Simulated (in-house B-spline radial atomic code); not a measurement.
**Po⁷⁺: binding energies from hole states**

How tightly is each shell of Po⁷⁺ bound, and how much do the other electrons relax when one leaves?

The numbers are computed with in-house B-spline radial atomic code version 1 (Dirac-Hartree-Fock, average of configuration, Fermi nucleus, basis-set limit), except any that are marked as measured or tabulated.

## (1) The system

* element: polonium (Z = 84)
* charge: +7
* electrons: 77
* configuration: [Xe] 4f14 5d9
* Hamiltonian: Dirac-Coulomb
* nucleus: Fermi, rms radius 5.563 fm

The outer shells:

[Xe] 4f14 5d9
```
[Xe] core
4f [↑↓][↑↓][↑↓][↑↓][↑↓][↑↓][↑↓]
5d [↑↓][↑↓][↑↓][↑↓][↑ ]
```

The boxes draw the filling by Hund's rule, which heavy ions in jj coupling don't follow; these runs average over all states of the configuration.

Input settings:

```ini
Z = 84
electrons = 77.0
configuration = [Xe] 4f14 5d9
hamiltonian = dirac
method = hf
spin_polarised = False
nucleus = fermi
rms_radius = 5.5628
mass_number = 209
atomic_mass = 208.982430361
speed_of_light = 137.035999084
```

From the earlier run of the reference: total energy -22219.140030 hartree. Levels, eight at most:

```csv
orbital,occupation,energy (eV),<r> (bohr)
4d5/2,6,-586.27,0.4177
4f5/2,6,-295.43,0.4239
4f7/2,8,-289.26,0.4297
5s1/2,2,-285.90,0.8149
5p1/2,2,-235.26,0.8600
5p3/2,4,-206.77,0.9358
5d3/2,3.6,-131.73,1.088
5d5/2,5.4,-127.81,1.119
```

## (2) The 4f5/2 hole

In configurations, a minus sign after the shell means j = l − 1/2 and a plus sign j = l + 1/2; the count of electrons follows.

The settings differ from step 1 so:

```diff
@@ -1,4 +1,4 @@
 Z = 84
-electrons = 77.0
-configuration = [Xe] 4f14 5d9
+electrons = 76.0
+configuration = 1s2 2s2 2p6 3s2 3p6 3d10 4s2 4p6 4d10 4f-5 4f+8 5s2 5p6 5d9
 hamiltonian = dirac
```

Results of the run (chosen fields of its result record, rounded):

```text
{
  "status": "converged",
  "iterations": 9,
  "energy [hartree]": {"total": -22208.645591, "kinetic": 26052.4743984, "nuclear": -56023.7930118, "coulomb": 8154.17972916, "exact_exchange": -391.506706757},
  "breit [hartree]": {"gaunt": 30.19835, "retardation": -3.201661, "frequency_dependence": -0.6368939},
  "qed [hartree]": {"self_energy": 23.12641, "uehling": -5.064993, "wichmann_kroll": 0.2408368},
  "total_with_corrections [hartree]": -22163.94901,
  "orbitals [hartree, bohr; first row names the columns]": [
    ["name", "occ", "eps", "<r>"],
    ["1s1/2", 2.0, -3449.6417, 0.015539],
    ["2s1/2", 2.0, -632.28736, 0.064648],
    ["2p1/2", 2.0, -606.85387, 0.052988],
    ["2p3/2", 4.0, -516.46331, 0.062119],
    ["3s1/2", 2.0, -159.95301, 0.16786],
    ["3p1/2", 2.0, -148.49442, 0.15867],
    ["3p3/2", 4.0, -127.96402, 0.1752],
    ["3d3/2", 4.0, -109.44475, 0.15216],
    ["3d5/2", 6.0, -105.20106, 0.15722],
    ["4s1/2", 2.0, -42.328824, 0.36871],
    ["4p1/2", 2.0, -37.256854, 0.36936],
    ["4p3/2", 4.0, -32.097796, 0.40205],
    ["4d3/2", 4.0, -23.822631, 0.4047],
    ["4d5/2", 6.0, -22.944455, 0.41503],
    ["4f5/2", 5.0, -12.239487, 0.4179],
    ["4f7/2", 8.0, -12.044259, 0.42313],
    ["5s1/2", 2.0, -11.52166, 0.80319],
    ["5p1/2", 2.0, -9.6223713, 0.84495],
    ["5p3/2", 4.0, -8.5316147, 0.91673],
    ["5d3/2", 3.6, -5.6829458, 1.0514],
    ["5d5/2", 5.4, -5.5320032, 1.0785]
  ],
  "sum_r [bohr^k]": {"-1": 667.0209, "1": 32.66072, "2": 25.01341},
  "energy_minus_base [hartree]": 10.4944395,
  "energy_minus_base_with_corrections [hartree]": 10.5022062
}
```

Run time: 1.1 s. Hardware: 1 thread, shared host.

energy_minus_base is the energy less that of the reference run.

Radial density 4πr²n(r) and radial functions P(r) = rR(r):

```csv
r (bohr),4πr²n,4f7/2,5d5/2
0.00152,25.46,0.0000,0.0000
0.00229,42.81,0.0000,0.0001
0.00346,67.55,0.0000,0.0003
0.00521,96.30,0.0000,0.0010
0.00787,119.5,0.0001,0.0030
0.0119,123.4,0.0003,0.0090
0.0179,111.6,0.0016,0.0253
0.0270,118.8,0.0067,0.0663
0.0408,153.6,0.0264,0.1536
0.0616,146.4,0.0929,0.2927
0.0930,128.4,0.2788,0.4027
0.140,149.7,0.6721,0.2675
0.212,92.48,1.2385,-0.2340
0.320,100.9,1.5932,-0.5914
0.482,62.81,1.3365,-0.0876
0.728,29.52,0.6671,0.8622
1.10,17.64,0.1743,1.0685
1.66,2.823,0.0199,0.5197
2.50,0.07604,0.0007,0.0940
3.77,0.0001314,0.0000,0.0041
```

Clear maxima of the radial density (full grid of the record): 0.0097, 0.050, 0.14, 0.32 bohr.

## (3) The 4f7/2 hole

The settings differ from step 2 so:

```diff
@@ -2,3 +2,3 @@
 electrons = 76.0
-configuration = 1s2 2s2 2p6 3s2 3p6 3d10 4s2 4p6 4d10 4f-5 4f+8 5s2 5p6 5d9
+configuration = 1s2 2s2 2p6 3s2 3p6 3d10 4s2 4p6 4d10 4f-6 4f+7 5s2 5p6 5d9
 hamiltonian = dirac
```

Result record:

```text
{
  "status": "converged",
  "iterations": 9,
  "energy [hartree]": {"total": -22208.8639244, "kinetic": 26053.0965389, "nuclear": -56025.3422019, "coulomb": 8154.91610499, "exact_exchange": -391.534366403},
  "breit [hartree]": {"gaunt": 30.20541, "retardation": -3.201636, "frequency_dependence": -0.6367963},
  "qed [hartree]": {"self_energy": 23.12553, "uehling": -5.064978, "wichmann_kroll": 0.2408361},
  "total_with_corrections [hartree]": -22164.1610222,
  "orbitals [hartree, bohr; first row names the columns]": [
    ["name", "occ", "eps", "<r>"],
    ["1s1/2", 2.0, -3449.6227, 0.015539],
    ["2s1/2", 2.0, -632.26712, 0.064648],
    ["2p1/2", 2.0, -606.83494, 0.052988],
    ["2p3/2", 4.0, -516.44223, 0.062119],
    ["3s1/2", 2.0, -159.93546, 0.16786],
    ["3p1/2", 2.0, -148.50906, 0.1587],
    ["3p3/2", 4.0, -127.92738, 0.17518],
    ["3d3/2", 4.0, -109.48597, 0.15224],
    ["3d5/2", 6.0, -105.14148, 0.15717],
    ["4s1/2", 2.0, -42.321647, 0.36874],
    ["4p1/2", 2.0, -37.311098, 0.36937],
    ["4p3/2", 4.0, -32.063624, 0.40211],
    ["4d3/2", 4.0, -23.93075, 0.40453],
    ["4d5/2", 6.0, -22.864414, 0.41525],
    ["4f5/2", 6.0, -12.270141, 0.41775],
    ["4f7/2", 7.0, -12.011543, 0.42345],
    ["5s1/2", 2.0, -11.52063, 0.80325],
    ["5p1/2", 2.0, -9.6298097, 0.84462],
    ["5p3/2", 4.0, -8.5277962, 0.91701],
    ["5d3/2", 3.6, -5.6900396, 1.0505],
    ["5d5/2", 5.4, -5.5268626, 1.0793]
  ],
  "sum_r [bohr^k]": {"-1": 667.0394, "1": 32.65942, "2": 25.01456},
  "energy_minus_base [hartree]": 10.276106,
  "energy_minus_base_with_corrections [hartree]": 10.290194
}
```

It took 1.1 s on 1 thread, shared host.

## (4) The 5s hole

The settings differ from step 3 so:

```diff
@@ -2,3 +2,3 @@
 electrons = 76.0
-configuration = 1s2 2s2 2p6 3s2 3p6 3d10 4s2 4p6 4d10 4f-6 4f+7 5s2 5p6 5d9
+configuration = 1s2 2s2 2p6 3s2 3p6 3d10 4s2 4p6 4d10 4f14 5s1 5p6 5d9
 hamiltonian = dirac
```

Result record:

```text
{
  "status": "converged",
  "iterations": 9,
  "energy [hartree]": {"total": -22208.7192497, "kinetic": 26047.5009721, "nuclear": -56046.7866529, "coulomb": 8182.90436576, "exact_exchange": -392.337934692},
  "breit [hartree]": {"gaunt": 30.17939, "retardation": -3.198415, "frequency_dependence": -0.6367858},
  "qed [hartree]": {"self_energy": 23.1046, "uehling": -5.060609, "wichmann_kroll": 0.2406364},
  "total_with_corrections [hartree]": -22164.0559267,
  "orbitals [hartree, bohr; first row names the columns]": [
    ["name", "occ", "eps", "<r>"],
    ["1s1/2", 2.0, -3449.2695, 0.015539],
    ["2s1/2", 2.0, -631.80429, 0.064645],
    ["2p1/2", 2.0, -606.40073, 0.052984],
    ["2p3/2", 4.0, -515.9919, 0.062113],
    ["3s1/2", 2.0, -159.37269, 0.16788],
    ["3p1/2", 2.0, -147.95132, 0.15869],
    ["3p3/2", 4.0, -127.38937, 0.1752],
    ["3d3/2", 4.0, -108.93013, 0.15222],
    ["3d5/2", 6.0, -104.62615, 0.15721],
    ["4s1/2", 2.0, -41.874564, 0.37002],
    ["4p1/2", 2.0, -36.86984, 0.37037],
    ["4p3/2", 4.0, -31.695836, 0.40329],
    ["4d3/2", 4.0, -23.529952, 0.40642],
    ["4d5/2", 6.0, -22.553622, 0.41711],
    ["4f5/2", 6.0, -11.863279, 0.42257],
    ["4f7/2", 8.0, -11.635884, 0.42827],
    ["5s1/2", 1.0, -11.44541, 0.8079],
    ["5p1/2", 2.0, -9.4391966, 0.85259],
    ["5p3/2", 4.0, -8.3714726, 0.92643],
    ["5d3/2", 3.6, -5.6211165, 1.0621],
    ["5d5/2", 5.4, -5.4679763, 1.0903]
  ],
  "sum_r [bohr^k]": {"-1": 667.2946, "1": 32.53491, "2": 24.96325},
  "energy_minus_base [hartree]": 10.4207807,
  "energy_minus_base_with_corrections [hartree]": 10.3952895
}
```

It took 1.1 s on 1 thread, shared host.

## (5) The 5p1/2 hole

The settings differ from step 4 so:

```diff
@@ -2,3 +2,3 @@
 electrons = 76.0
-configuration = 1s2 2s2 2p6 3s2 3p6 3d10 4s2 4p6 4d10 4f14 5s1 5p6 5d9
+configuration = 1s2 2s2 2p6 3s2 3p6 3d10 4s2 4p6 4d10 4f14 5s2 5p-1 5p+4 5d9
 hamiltonian = dirac
```

Result record:

```text
{
  "status": "converged",
  "iterations": 9,
  "energy [hartree]": {"total": -22210.5714549, "kinetic": 26050.0554909, "nuclear": -56053.2697621, "coulomb": 8185.23005653, "exact_exchange": -392.587240246},
  "breit [hartree]": {"gaunt": 30.17071, "retardation": -3.197364, "frequency_dependence": -0.6369529},
  "qed [hartree]": {"self_energy": 23.12144, "uehling": -5.064157, "wichmann_kroll": 0.2407925},
  "total_with_corrections [hartree]": -22165.9024537,
  "orbitals [hartree, bohr; first row names the columns]": [
    ["name", "occ", "eps", "<r>"],
    ["1s1/2", 2.0, -3449.251, 0.015539],
    ["2s1/2", 2.0, -631.78173, 0.064644],
    ["2p1/2", 2.0, -606.3588, 0.052985],
    ["2p3/2", 4.0, -515.96308, 0.062113],
    ["3s1/2", 2.0, -159.34963, 0.16786],
    ["3p1/2", 2.0, -147.90311, 0.1587],
    ["3p3/2", 4.0, -127.35677, 0.1752],
    ["3d3/2", 4.0, -108.89104, 0.15222],
    ["3d5/2", 6.0, -104.59131, 0.15721],
    ["4s1/2", 2.0, -41.862431, 0.36962],
    ["4p1/2", 2.0, -36.810718, 0.37087],
    ["4p3/2", 4.0, -31.668047, 0.40341],
    ["4d3/2", 4.0, -23.486988, 0.40637],
    ["4d5/2", 6.0, -22.522965, 0.41728],
    ["4f5/2", 6.0, -11.823625, 0.42253],
    ["4f7/2", 8.0, -11.603776, 0.4286],
    ["5s1/2", 2.0, -11.299335, 0.80935],
    ["5p1/2", 1.0, -9.5452308, 0.851],
    ["5p3/2", 4.0, -8.417427, 0.92496],
    ["5d3/2", 3.6, -5.5555498, 1.0681],
    ["5d5/2", 5.4, -5.4738572, 1.0898]
  ],
  "sum_r [bohr^k]": {"-1": 667.3718, "1": 32.50833, "2": 24.91757},
  "energy_minus_base [hartree]": 8.56857557,
  "energy_minus_base_with_corrections [hartree]": 8.54876248
}
```

Wall time 1.1 s (1 thread, shared host).

## (6) The 5p3/2 hole

The settings differ from step 5 so:

```diff
@@ -2,3 +2,3 @@
 electrons = 76.0
-configuration = 1s2 2s2 2p6 3s2 3p6 3d10 4s2 4p6 4d10 4f14 5s2 5p-1 5p+4 5d9
+configuration = 1s2 2s2 2p6 3s2 3p6 3d10 4s2 4p6 4d10 4f14 5s2 5p-2 5p+3 5d9
 hamiltonian = dirac
```

Result record:

```text
{
  "status": "converged",
  "iterations": 10,
  "energy [hartree]": {"total": -22211.6026918, "kinetic": 26053.8692933, "nuclear": -56061.8047539, "coulomb": 8189.01695684, "exact_exchange": -392.684188129},
  "breit [hartree]": {"gaunt": 30.18104, "retardation": -3.197418, "frequency_dependence": -0.6351306},
  "qed [hartree]": {"self_energy": 23.1211, "uehling": -5.064632, "wichmann_kroll": 0.2408183},
  "total_with_corrections [hartree]": -22166.9223946,
  "orbitals [hartree, bohr; first row names the columns]": [
    ["name", "occ", "eps", "<r>"],
    ["1s1/2", 2.0, -3449.1653, 0.015539],
    ["2s1/2", 2.0, -631.71864, 0.064644],
    ["2p1/2", 2.0, -606.30824, 0.052984],
    ["2p3/2", 4.0, -515.89407, 0.062114],
    ["3s1/2", 2.0, -159.29166, 0.16787],
    ["3p1/2", 2.0, -147.86138, 0.15868],
    ["3p3/2", 4.0, -127.29255, 0.17522],
    ["3d3/2", 4.0, -108.83741, 0.15222],
    ["3d5/2", 6.0, -104.53148, 0.15721],
    ["4s1/2", 2.0, -41.805448, 0.36969],
    ["4p1/2", 2.0, -36.785635, 0.37045],
    ["4p3/2", 4.0, -31.600531, 0.40397],
    ["4d3/2", 4.0, -23.444266, 0.40665],
    ["4d5/2", 6.0, -22.463998, 0.41732],
    ["4f5/2", 6.0, -11.777847, 0.42309],
    ["4f7/2", 8.0, -11.547976, 0.42868],
    ["5s1/2", 2.0, -11.27796, 0.80931],
    ["5p1/2", 2.0, -9.4629433, 0.85269],
    ["5p3/2", 3.0, -8.4094785, 0.92538],
    ["5d3/2", 3.6, -5.600769, 1.0645],
    ["5d5/2", 5.4, -5.412088, 1.0958]
  ],
  "sum_r [bohr^k]": {"-1": 667.4734, "1": 32.4652, "2": 24.83935},
  "energy_minus_base [hartree]": 7.53733865,
  "energy_minus_base_with_corrections [hartree]": 7.52882161
}
```

It took 1.2 s on 1 thread, shared host.

## (7) The 5d hole

The settings differ from step 6 so:

```diff
@@ -2,3 +2,3 @@
 electrons = 76.0
-configuration = 1s2 2s2 2p6 3s2 3p6 3d10 4s2 4p6 4d10 4f14 5s2 5p-2 5p+3 5d9
+configuration = 1s2 2s2 2p6 3s2 3p6 3d10 4s2 4p6 4d10 4f14 5s2 5p6 5d8
 hamiltonian = dirac
```

Result record:

```text
{
  "status": "converged",
  "iterations": 9,
  "energy [hartree]": {"total": -22214.4270477, "kinetic": 26057.0195336, "nuclear": -56074.4003512, "coulomb": 8196.26808826, "exact_exchange": -393.314318347},
  "breit [hartree]": {"gaunt": 30.19043, "retardation": -3.199287, "frequency_dependence": -0.6364599},
  "qed [hartree]": {"self_energy": 23.12289, "uehling": -5.064573, "wichmann_kroll": 0.2408167},
  "total_with_corrections [hartree]": -22169.7387128,
  "orbitals [hartree, bohr; first row names the columns]": [
    ["name", "occ", "eps", "<r>"],
    ["1s1/2", 2.0, -3449.0246, 0.015539],
    ["2s1/2", 2.0, -631.6086, 0.064645],
    ["2p1/2", 2.0, -606.19022, 0.052984],
    ["2p3/2", 4.0, -515.7861, 0.062114],
    ["3s1/2", 2.0, -159.19156, 0.16787],
    ["3p1/2", 2.0, -147.75782, 0.15868],
    ["3p3/2", 4.0, -127.19618, 0.1752],
    ["3d3/2", 4.0, -108.73263, 0.15222],
    ["3d5/2", 6.0, -104.42888, 0.15722],
    ["4s1/2", 2.0, -41.712102, 0.36967],
    ["4p1/2", 2.0, -36.683893, 0.3705],
    ["4p3/2", 4.0, -31.513966, 0.40358],
    ["4d3/2", 4.0, -23.339873, 0.40681],
    ["4d5/2", 6.0, -22.365095, 0.41755],
    ["4f5/2", 6.0, -11.677731, 0.42334],
    ["4f7/2", 8.0, -11.451024, 0.4291],
    ["5s1/2", 2.0, -11.274004, 0.81087],
    ["5p1/2", 2.0, -9.3920827, 0.85416],
    ["5p3/2", 4.0, -8.3279214, 0.92777],
    ["5d3/2", 3.2, -5.5619466, 1.0686],
    ["5d5/2", 4.8, -5.4125143, 1.097]
  ],
  "sum_r [bohr^k]": {"-1": 667.6234, "1": 32.34712, "2": 24.55443},
  "energy_minus_base [hartree]": 4.71298278,
  "energy_minus_base_with_corrections [hartree]": 4.71250342
}
```

It took 1.1 s on 1 thread, shared host.

## (8) Binding energies

| hole | ΔSCF (eV) | with Breit, QED, recoil (eV) | −ε of the parent (eV) | −ε less ΔSCF (eV) |
| --- | --- | --- | --- | --- |
| 4f5/2 | 285.57 | 285.78 | 295.43 | 9.86 |
| 4f7/2 | 279.63 | 280.01 | 289.26 | 9.64 |
| 5s | 283.56 | 282.87 | 285.90 | 2.33 |
| 5p1/2 | 233.16 | 232.62 | 235.26 | 2.10 |
| 5p3/2 | 205.10 | 204.87 | 206.77 | 1.67 |
| 5d | 128.25 | 128.23 | - | - |

**Reading.** Every ΔSCF value lies below −ε, since the other electrons relax into the hole: by 9.9 eV for 4f5/2 and 1.67 eV for 5p3/2. The spin-orbit splitting of the 4f hole is 5.77 eV with those corrections. A dash stands where an open shell is averaged over j, so that no single parent level belongs to the hole. Values are for the free ion, measured from the vacuum level.
